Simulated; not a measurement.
# FeNi: further runs on the relaxed cell

This session takes FeNi and sets out to see whether it has a gap, which orbitals make up the states near it and how charge is shared and repeat the electronic structure at other levels of theory.

Method: DFT PBE, scalar-relativistic, plane waves, PAW.

2 further runs of the same task are left out: 1 that didn't finish, 1 set aside as unsound or not needed.

**Experimental background.**

Tetrataenite is a ferromagnetic metal in which iron and nickel layers alternate along the tetragonal c axis (L1₀ order, P4/mmm), so each iron nucleus sits in a non-cubic environment and feels both a magnetic field and an electric field gradient. Conversion X-ray Mössbauer spectroscopy at room temperature, on a slab of the meteorite NWA 6259 with a composition near Fe₅₅Ni₄₅, gives the L1₀ component an average ⁵⁷Fe hyperfine field of 28.89 T in magnitude and a quadrupole splitting of 0.426 mm/s [1]. This splitting is about twice the roughly 0.2 mm/s usually quoted for tetrataenite; a different definition of the splitting could account for the factor, so the convention must be checked before comparison. The fitted isomer shift, 0.178 mm/s [1], has no stated reference material, is unusually large for a metallic Fe–Ni alloy and is a doubtful test of calculated electron densities. Thermal spin disorder lowers the field below its zero-kelvin value, and any excess iron within the ordered phase must occupy nickel sites, unlike in the ideal equiatomic crystal.

Low-field thermomagnetic measurement of the same meteorite puts the loss of ferromagnetism at 830 K on first heating [2]. Chemical order is stable only below roughly 600 K, and the sample disorders during heating [2]; the figure is therefore a kinetic one, not the equilibrium Curie temperature of a perfectly ordered crystal.

Sources

[1] "Accelerating Nature: Induced Atomic Order in Equiatomic FeNi" (2023, doi:10.1002/advs.202302696)
[2] "Discovery and implications of hidden atomic-scale structure in a metallic meteorite" (2021, arXiv:2107.07909)

This is context; the session makes no direct comparison.

### 1 The system as given

Symmetry: P4/mmm, No. 123, tetragonal system. Conventional cell: a = 2.514 Å, b = 2.514 Å, c = 3.580 Å, α = 90.00°, β = 90.00°, γ = 90.00°. Around Fe (site symmetry 4/mmm) lie 4 Fe at 2.51 Å and 8 Ni at 2.52 Å. Ni (site symmetry 4/mmm) is surrounded by 4 Ni at 2.51 Å and 8 Fe at 2.52 Å.

Structure file:

```cif
data_structure
_symmetry_space_group_name_H-M 'P4/mmm'
_symmetry_Int_Tables_number 123
_cell_length_a 2.5142
_cell_length_b 2.5142
_cell_length_c 3.5796
_cell_angle_alpha 90.000
_cell_angle_beta 90.000
_cell_angle_gamma 90.000
_cell_volume 22.63
loop_
_atom_site_label
_atom_site_type_symbol
_atom_site_symmetry_multiplicity
_atom_site_Wyckoff_symbol
_atom_site_fract_x
_atom_site_fract_y
_atom_site_fract_z
_atom_site_occupancy
Fe1 Fe 1 a 0.00000 0.00000 0.00000 1
Ni1 Ni 1 d 0.50000 0.50000 0.50000 1
```

This cell was relaxed beforehand with the same method: volume 11.31 Å³/atom, gap on the mesh none (metal), site moments up to 2.7 μB.

### 2 Static run: bands, density of states and charges

input.yaml reads:

```yaml
crystal:
  lattice:
    - [2.5141570357, 0.0, 0.0]
    - [0.0, 2.5141570357, 0.0]
    - [0.0, 0.0, 3.579561204]
  atoms:
    - { symbol: Fe, position: [0.0, 0.0, 0.0], spin: 2.93 }
    - { symbol: Ni, position: [0.5, 0.5, 0.5], spin: 0.75 }
basis:
  ecutwfc: 420
kpoints:
  mp_grid: { grid: [16, 16, 12] }
  band_path:
    path:
      - [[0.0, 0.0, 0.0], [0.0, 0.5, 0.0], [0.5, 0.5, 0.0], [0.0, 0.0, 0.0], [0.0, 0.0, 0.5], [0.0, 0.5, 0.5], [0.5, 0.5, 0.5], [0.0, 0.0, 0.5]]
      - [[0.0, 0.5, 0.0], [0.0, 0.5, 0.5]]
      - [[0.5, 0.5, 0.0], [0.5, 0.5, 0.5]]
    npoints: 14
hamiltonian:
  xc: pbe
scf:
  occupations: { method: gaussian, width: 0.1 }
  n_extra_bands: 6
output:
  forces: true
  stress: true
  eigenvalues: true
  populations: true
  dos: { projected: true, de: 0.02, nscf_kmesh: { grid: [24, 24, 18] } }
  bader: true
  write_density: true
  write_potential: true
  elf: true
  volumetric_format: npy
magnetization:
  spin_polarized: true
checkpoint:
  read: start.run
  write: ck
  compress: false
  write_wavefunctions: false
  write_every: 100000
```

Command:

```console
dft run input.yaml --threads 1 --pin off --max-ram 2560MiB --backend cpu --events-out ev --progress --plain --runs-dir out
```

The log of the run, shortened:

```text
Warning: checkpoint.read: spin seed differs: saved bf9b72639ad0…, current 9c5bb6f1b65c…; the loaded state replaces the seed-built initial guess (but the starting_ns of a DFT+U solve that opens without the state's occupation matrices), so the run may converge into the producing seed's [...]
Warning: RAYON_NUM_THREADS=1 ignored (pool sized by the plan → 1); use --threads N
scf.n_extra_bands = 6 over 17 filled bands (N_el = 34.0): the run solves 23 bands
[...]
Pseudopotentials: kind: paw
Pseudopotential: Fe, paw, valence charge 16, recommended cutoff 420 eV (normal), Fe.paw
Pseudopotential: Ni, paw, valence charge 18, recommended cutoff 420 eV (normal), Ni.paw
Functional definition: PBE
[...]
Crystal: 2 atoms, lattice volume = 22.626 Å³
[...]
Free energy (F): -10320.344305 eV
[...]
E sigma→0 (E₀):  -10320.341386 eV
Entropy (-TS):   -0.005837 eV (-2.919 meV/atom)
Fermi energy:    18.153571 eV
[...]
--- Forces (eV/Å), atoms counted from 1 ---
  atom   1  Fe    -0.00000000     0.00000000     0.00000000
  atom   2  Ni     0.00000000     0.00000000     0.00000000
[...]
--- Stress (GPa, compression-positive) ---
        0.006970       0.000000       0.000000
        0.000000       0.006970       0.000000
        0.000000       0.000000       0.047750
  P = ⅓ Tr σ = 0.0206 GPa (0.206 kbar)
--- Band table (eV; the first three rows and the last of 630) ---
[... band rows left out ...]
[...]
--- Löwdin populations: 2 sites ---
  site symbol       q [e]    m [muB]
     0     Fe     15.7724     2.7080
     1     Ni     17.7731     0.6662
  spilling = 0.013365 (of n_electrons = 34.000000)
--- Bader charges: 2 sites ---
  site symbol  charge [e]  shift [e]    m [muB]
     0     Fe      0.2517     0.0007     2.6632
     1     Ni     -0.2517     0.0007     0.5930
  estimated error of the sums over rays = 5.8e-4 e
```

Run time: 1.7 min. Hardware: 1 thread of Arm Neoverse N1, shared host; peak memory 0.67 GiB.

start.run is the saved state of the run that this one goes on from.

Site by site:

| atom | moment in the atom's sphere (μB) | Löwdin electrons | Bader charge (e) | Bader volume (Å³) |
| --- | --- | --- | --- | --- |
| Fe1 | 2.66 | 15.77 | +0.25 | 10.9 |
| Ni2 | 0.68 | 17.77 | -0.25 | 11.7 |

The Löwdin counts miss 0.45 of the 34 electrons, which the atomic orbitals do not span, so they are no charges.

bands.tsv at the labelled points (eV, zero at the Fermi level; the bands nearest the Fermi level):

```tsv
point	band 17 up	band 18 up	band 15 dn	band 16 dn	band 19 up	band 17 dn	band 18 dn	band 19 dn
Γ	-0.68	-0.45	-0.45	0.36	-0.45	1.70	1.70	2.13
X	-1.45	-1.43	-0.95	-0.73	0.71	0.85	1.25	1.53
M	-0.47	-0.10	1.42	1.42	2.40	1.77	2.44	2.45
Γ	-0.68	-0.45	-0.45	0.36	-0.45	1.70	1.70	2.13
Z	-1.62	-1.62	-0.94	-0.39	-1.12	0.27	0.91	0.91
R	-0.61	-0.58	-0.44	-0.26	-0.41	0.58	1.48	1.65
A	-0.69	-0.10	-0.76	0.40	7.65	1.24	2.44	8.20
Z	-1.62	-1.62	-0.94	-0.39	-1.12	0.27	0.91	0.91
X	-1.45	-1.43	-0.95	-0.73	0.71	0.85	1.25	1.53
R	-0.61	-0.58	-0.44	-0.26	-0.41	0.58	1.48	1.65
M	-0.47	-0.10	1.42	1.42	2.40	1.77	2.44	2.45
A	-0.69	-0.10	-0.76	0.40	7.65	1.24	2.44	8.20
```

Counts of states by energy window (eV from the Fermi level), total and by projection:

```
from  to  total  Fe 4s  Fe 3d  Ni 4s  Ni 3d
  -8  -7   0.18   0.08   0.00   0.08   0.00
  -7  -6   0.28   0.12   0.01   0.13   0.01
  -6  -5   0.56   0.16   0.12   0.20   0.07
  -5  -4   1.73   0.21   0.73   0.21   0.56
  -4  -3   2.82   0.12   1.24   0.11   1.28
  -3  -2   4.38   0.07   1.59   0.06   2.51
  -2  -1   4.52   0.06   1.56   0.06   2.71
  -1   0   3.46   0.07   1.57   0.05   1.68
   0   1   1.76   0.06   0.97   0.07   0.59
   1   2   2.12   0.08   1.53   0.09   0.32
   2   3   0.69   0.09   0.27   0.09   0.08
   3   4   0.55   0.09   0.14   0.07   0.04
   4   5   0.43   0.06   0.07   0.05   0.03
   5   6   0.32   0.03   0.03   0.04   0.01
```

Below -8 eV lie 16 or so more states.

Density in a lattice plane of the grid's cell (edges 2.51 and 3.58 Å, at 0.000 of the third edge), which holds Fe.

Ten even steps from '0' (0.18 e/Å³) to '9' (35.66 e/Å³):
```
7642000000000246
4321000000000123
1110000000000011
0000000000000000
0000000000000000
0000000000000000
0000000000000000
0000000000000000
0000000000000000
0000000000000000
0000000000000000
0000000000000000
0000000000000000
0000000000000000
0000000000000000
0000000000000000
1110000000000011
4321000000000123
7642000000000246
9852100000001258
```
Columns run along the first of these edges and rows up along the second, over one cell in 16 and 20 even steps from the bottom left corner. Atoms in the plane (fractional): Fe at (0.00, 0.00).

ELF in the same plane.

Ten even steps from '0' (0.14) to '9' (0.89):
```
9875310111013578
7754200111002457
4432100121001234
2110001222100011
0000012232210000
0000122222221000
0011222222222110
1111222222222111
1111111111111111
1111111111111111
1111111111111111
1111222222222111
0011222222222110
0000122222221000
0000012232210000
2110001222100011
4432100121001234
7754200111002457
9875310111013578
9986310111013689
```
Columns run along the first of these edges and rows up along the second, over one cell in 16 and 20 even steps from the bottom left corner. Atoms in the plane (fractional): Fe at (0.00, 0.00).

Both are smooth fields of the valence electrons: close to the nuclei they are not physical.

Spin density (up less down) in a lattice plane of the grid's cell (edges 2.51 and 3.58 Å, at 0.000 of the third edge), which holds Fe.

Values in e/Å³, 12 rows by 8 columns:
```
 3.93  1.97  0.39  0.05  0.00  0.05  0.39  1.97
 0.95  0.54  0.13  0.02 -0.01  0.02  0.13  0.54
 0.19  0.12  0.04 -0.01 -0.02 -0.01  0.04  0.12
 0.03  0.01 -0.01 -0.02 -0.02 -0.02 -0.01  0.01
-0.01 -0.01 -0.02 -0.02 -0.02 -0.02 -0.02 -0.01
-0.01 -0.01 -0.02 -0.02 -0.02 -0.02 -0.02 -0.01
-0.01 -0.01 -0.02 -0.02 -0.02 -0.02 -0.02 -0.01
 0.03  0.01 -0.01 -0.02 -0.02 -0.02 -0.01  0.01
 0.19  0.12  0.04 -0.01 -0.02 -0.01  0.04  0.12
 0.95  0.54  0.13  0.02 -0.01  0.02  0.13  0.54
 3.93  1.97  0.39  0.05  0.00  0.05  0.39  1.97
 7.02  3.38  0.59  0.07  0.01  0.07  0.59  3.38
```
Columns run along the first of these edges and rows up along the second, over one cell in 8 and 12 even steps from the bottom left corner. Atoms in the plane (fractional): Fe at (0.00, 0.00).

### 3 The same system, input altered

input.yaml reads:

```yaml
crystal:
  lattice:
    - [2.5141570357, 0.0, 0.0]
    - [0.0, 2.5141570357, 0.0]
    - [0.0, 0.0, 3.579561204]
  atoms:
    - { symbol: Fe, position: [0.0, 0.0, 0.0], spin: 2.93 }
    - { symbol: Ni, position: [0.5, 0.5, 0.5], spin: 0.75 }
basis:
  ecutwfc: 420
kpoints:
  mp_grid: { grid: [16, 16, 12] }
hamiltonian:
  xc: pbe
scf:
  occupations: { method: gaussian, width: 0.1 }
  max_iter: many
output:
  forces: true
  eigenvalues: true
  stress: true
magnetization:
  spin_polarized: true
```

Command:

```console
dft run input.yaml --threads 1 --pin off --max-ram 2560MiB --backend cpu --events-out ev --progress --plain --runs-dir out
```

The log of the run:

```text
Error: YAML parse error: error: line 17 column 13: invalid u64
  --> <input>:17:13
   |
15 | scf:
16 |   occupations: { method: gaussian, width: 0.1 }
17 |   max_iter: many
   |             ^ invalid u64
18 | output:
19 |   forces: true
   |
```

It took 0.02 s on 1 thread of Arm Neoverse N1, shared host; peak memory 0.06 GiB.

### 4 Reading the log

Nothing was computed: the input was turned down at the start. The line that matters: «line 17 column 13: invalid u64»

The suspect setting: scf.max_iter is many. A value is not one that its key takes.

What to do: delete scf.max_iter (the default then holds).

[end of part 1 of 3]
